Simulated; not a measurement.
# LaAs: response to strain, part 2 of 2

LaAs is deformed so: zz strain of +2 %. What stress and forces result, by LAPW, PAW and all-electron datasets made for the crystal?

DFT PBEsol; a database cell (COD). «Crystal datasets» are all-electron PAW datasets made for this crystal.

### Step 5. Datasets made for this crystal

The input, input.yaml:

```yaml
crystal:
  lattice:
    - [0.0, 3.0625, 3.12375]
    - [3.0625, 0.0, 3.12375]
    - [3.0625, 3.0625, 0.0]
  atoms:
    - { symbol: La, position: [0.0, 0.0, 0.0] }
    - { symbol: As, position: [0.5, 0.5, 0.5] }
kpoints:
  mp_grid: { grid: [12, 12, 12] }
scf:
  occupations: { method: fermi_dirac, width: 0.05 }
hamiltonian:
  xc: pbesol
  pseudopotentials: { kind: all_electron, datasets: crystal }
output:
  forces: true
  stress: true
  eigenvalues: true
  efg: { contact_densities: true }
```

On the command line:

```bash
> dft run input.yaml --threads 1 --pin off --max-ram 3072MiB --backend cpu --events-out ev --progress --plain --runs-dir out
```

Log:

```text
hamiltonian.pseudopotentials.datasets: crystal makes datasets for this crystal and solves the spheres of its atoms anew in each pass: cutoff 300.0 eV, the density's 1200.0 eV; for an error of 0.50 meV an atom under PBE, 1.0 meV for the cell; an energy difference from a run of another recipe may be off by several times the error for the cell, under r2SCAN by more, where some 0.1 meV an atom stays at smaller errors; As in spheres of 1.376 Å, 15 of its electrons in bands; La in spheres of 1.376 Å, 11 of its electrons in bands
La: output.efg is read without spin–orbit coupling, which moves field gradients at and beside such atoms by some per cent and up to a factor of two; PAW files take it under magnetization.noncollinear and magnetization.spin_orbit
Engine: dft
Pseudopotentials: kind: all_electron
Pseudopotential: La, paw, valence charge 11, recommended cutoff 300 eV (normal), Koelling and Harmon's equation, gaussian nucleus
Pseudopotential: As, paw, valence charge 15, recommended cutoff 300 eV (normal), Koelling and Harmon's equation, gaussian nucleus
Functional definition: PBEsol
  exchange = pbesol_x
  correlation = pbesol_c
Crystal: 2 atoms, lattice volume = 58.595 Å³
Basis set: ecut = 300 eV, 701 PW (Γ), exchange–correlation on 50×50×50 points (8 copies of the dense FFT grid, shifted against one another)
Bands: 17, of which v1, the nominal top of the filled ones, is band 13 counted from 1 (12 counted from 0)
Symmetry: 16 space group operations
Space group: I4/mmm (ITA 139), of the structure as read, at distance tolerance 3.9e-5 Å
k-points: 163 of 1728
Non-local potential: La, projectors of the file, l = 0: 2, l = 1: 2, l = 2: 1, l = 3: 2
Non-local potential: As, projectors of the file, l = 0: 1, l = 1: 1, l = 2: 3
PAW form: soft (Blöchl's): semilocal exchange-correlation on the pseudo side does not see the compensation charge
PAW one-centre angular grid: La, 590 points (default); XC on its mesh's 1849 points in the sphere
PAW one-centre angular grid: As, 590 points (default); XC on its mesh's 1909 points in the sphere
Initial density: superposition of atomic densities (neutral atoms: chi_scale 0, normalization atom)
Initial wavefunctions: pseudopotential atomic-orbital guess
Functional: x = pbesol(κ = 0.804, μ = 0.12345679012345678), c = pbesol(β = 0.046)
iter 1 solved again at ethr=3.94e-3 eV; its pass at ethr=1.00e-1 eV (dr2=1.03e0 eV) is discarded
SCF iter   1: F=—  HF=-292503.468461 eV  |F-HF|=—  |Δ(HF+E_count)|=         —  Δρ=2.62e-2  dr2=8.84e-1  ethr=3.94e-3  ⟨swp⟩=6.8  Hψ=16911  notcnv=0
preconditioner: auto → none  [insulator: Δε(μ)=0.143 eV  Ē_g=11.158 eV  σ=0.050 eV  W_gap=0.61  n_scr=14 (ndim 8)  ℏωp=18.2 eV  f_vac=0.000  D(μ)=0.03/eV (n_scr^D=0)  ε∞_Penn≈3.6]
SCF iter   2: F=—  HF=-292503.319455 eV  |F-HF|=—  |Δ(HF+E_count)|=   1.49e-1  Δρ=1.22e-2  dr2=1.30e-1  ethr=3.40e-3  ⟨swp⟩=4.9  Hψ=7823  notcnv=0  defer=15
SCF iter   3: F=—  HF=-292503.293691 eV  |F-HF|=—  |Δ(HF+E_count)|=   2.58e-2  Δρ=5.01e-3  dr2=2.13e-2  ethr=4.99e-4  ⟨swp⟩=5.8  Hψ=9528  notcnv=0  defer=85
SCF iter   4: F=—  HF=-292503.295852 eV  |F-HF|=—  |Δ(HF+E_count)|=   2.16e-3  Δρ=2.41e-3  dr2=6.01e-3  ethr=8.19e-5  ⟨swp⟩=4.5  Hψ=6459  notcnv=0  defer=104
iter 5 solved again at ethr=7.56e-7 eV; its pass at ethr=2.31e-5 eV (dr2=1.97e-4 eV) is discarded
SCF iter   5: F=—  HF=-292503.298121 eV  |F-HF|=—  |Δ(HF+E_count)|=   2.27e-3  Δρ=5.11e-4  dr2=1.85e-4  ethr=7.56e-7  ⟨swp⟩=2.2  Hψ=19837  notcnv=0  defer=24
SCF iter   6: F=—  HF=-292503.298288 eV  |F-HF|=—  |Δ(HF+E_count)|=   1.66e-4  Δρ=1.56e-4  dr2=1.51e-5  ethr=7.11e-7  ⟨swp⟩=3.1  Hψ=5307  notcnv=0  defer=21
SCF iter   7: F=—  HF=-292503.298333 eV  |F-HF|=—  |Δ(HF+E_count)|=   4.53e-5  Δρ=3.24e-5  dr2=7.58e-7  ethr=5.83e-8  ⟨swp⟩=4.1  Hψ=6111  notcnv=0  defer=20
SCF iter   8: F=—  HF=-292503.298335 eV  |F-HF|=—  |Δ(HF+E_count)|=   2.07e-6  Δρ=7.55e-6  dr2=2.90e-8  ethr=2.92e-9  ⟨swp⟩=4.4  Hψ=8759  notcnv=0  defer=13
SCF iter   9: F=-292503.298335 eV  HF=-292503.298335 eV  |F-HF|=2.10e-8  |Δ(HF+E_count)|=   5.53e-9  Δρ=4.91e-6  dr2=2.25e-8  ethr=1.12e-10  ⟨swp⟩=4.7  Hψ=7777  notcnv=0  defer=7
SCF 1 converged in 9 iterations: F = -292503.298335 eV  dr2 = 2.25e-8
  Residual-converged pass: ⟨swp⟩=5.0  Hψ=8634  notcnv=0  max |occ|·‖R‖ = 5.3e-6 eV (tolerance 5.3e-6 eV)  dr2=2.38e-8  dr2_onsite=1.88e-8  max |Δocc| = 2.1e-9
SCF converged after 9 iterations
Free energy (F): -292503.298335 eV
Harris-Foulkes:  -292503.298335 eV  (|F-HF|=2.10e-8)
Internal energy: -292503.296965 eV  (E = F + TS)
E sigma→0 (E₀):  -292503.297650 eV
Entropy (-TS):   -0.001370 eV (-0.685 meV/atom)
Past the cutoff: the bands carry plane waves up to 1.75 times it, of which those up to 1.5 times it add -0.000368 eV an atom, each by itself; the spheres take 0.000243 eV an atom off the energy for waves past 1.75 times it
By the cutoff:   a pressure is off by up to 0.006 GPa (1.2 times the spheres' own share and the shells' term, over an atom's volume, and 0.004 GPa: a bound that held against runs at twice the plane waves)
Past the cutoffs: a stress includes 0.0015 GPa for waves and charges beyond them, in addition to the slope of what the spheres take
In the spheres:  the bands' charges fall short by 5.3e-6 e at most (sound up to 1e-3)
Fermi energy:    11.910435 eV
--- Per-component energies (eV) ---
  The terms above E_closure are by the made datasets' own strengths, without shells solved beside the bands.
--- Forces (eV/Å), atoms counted from 1 ---
  atom   1  La    -0.00000000     0.00000000    -0.00000000
  atom   2  As     0.00000000     0.00000000    -0.00000000
  max |Σ_I F_I| component: 9.47e-30 eV/Å
--- Stress (GPa, compression-positive) ---
       -0.914697       0.000000       0.000000
        0.000000      -0.914697       0.000000
        0.000000       0.000000      -3.372378
  P = ⅓ Tr σ = -1.7339 GPa (-17.339 kbar)
--- PAW observables at the nuclei: V_zz in 10²¹ V/m², potentials from the cell's mean, atoms counted from 1 ---
  atom   1  La V_zz =    +2.881755   η = 0.0000   by run symmetry: allowed
            electrostatic potential = -9872.704107 V   contact ρ = 2243570.308551 e/Å³
  atom   2  As V_zz =    +1.595510   η = 0.0000   by run symmetry: allowed
            electrostatic potential = -4516.482080 V   contact ρ = 235120.080691 e/Å³
--- Band table (eV; the first three rows and the last of 163) ---
  k-point 0: bands = ["-22.1161", "-22.1126", "-22.1041", "-22.1041", "-22.1006", "-20.1364", "-3.6815", "-3.6815", "-3.6758", "2.0209", "11.9614", "12.0218", "12.0218", "13.4176", "13.5687"]
  k-point 1: bands = ["-22.1161", "-22.1127", "-22.1041", "-22.1041", "-22.1006", "-20.1339", "-3.7252", "-3.6831", "-3.6802", "2.1057", "11.6065", "11.7643", "11.7999", "13.4768", "13.6011"]
  k-point 2: bands = ["-22.1161", "-22.1127", "-22.1040", "-22.1040", "-22.1005", "-20.1272", "-3.8440", "-3.6879", "-3.6875", "2.3372", "10.8230", "11.3051", "11.3389", "13.5101", "13.8006"]
  k-point 162: bands = ["-22.1207", "-22.1124", "-22.1035", "-22.1035", "-22.1008", "-20.0844", "-4.0810", "-3.8339", "-3.8339", "2.3867", "10.6688", "11.7295", "11.7422", "11.7422", "14.4832"]
```

Wall time 36 s (1 thread of Arm Neoverse V2, shared host); peak memory 0.87 GiB.

In short: pressure -1.73 GPa; no gap; Vzz La1 2.88 (η = 0.00), As2 1.60 (η = 0.00) (10²¹ V/m²).

### Step 6. Side by side

Stress (GPa, compression positive):

```csv
method,xx,yy,zz,yz,xz,xy
LAPW,-0.91,-0.91,-3.37,0.00,0.00,0.00
PAW,-0.94,-0.94,-3.39,0.00,0.00,0.00
crystal datasets,-0.91,-0.91,-3.37,0.00,0.00,0.00
```

| method | pressure (GPa) | Vzz La1 (10²¹ V/m²) | Vzz As2 (10²¹ V/m²) | SCF cycles, all passes |
| --- | --- | --- | --- | --- |
| LAPW | -1.73 | – | – | 7 |
| PAW | -1.76 | 2.83 | 1.59 | 6 |
| crystal datasets | -1.73 | 2.88 | 1.60 | 9 |

### Step 7. What came out

What follows sums up all 2 parts.

| quantity | value |
| --- | --- |
| pressure | LAPW -1.73, PAW -1.76, crystal datasets -1.73 GPa |
| largest shear or deviatoric stress (LAPW) | 1.64 GPa |

In words: The largest part of the stress beyond the pressure is 1.64 GPa in size, in the zz component; the atoms are carried along and not relaxed. No run of the undeformed cell stands beside it, so the pressure holds what the given cell had before the change. PAW: stress within 0.03 GPa of LAPW. Crystal datasets: stress within 0.01 GPa of LAPW. Spin-orbit coupling is left out, though the cell holds La; in elements this heavy it can shift bands and gaps by tenths of an eV.
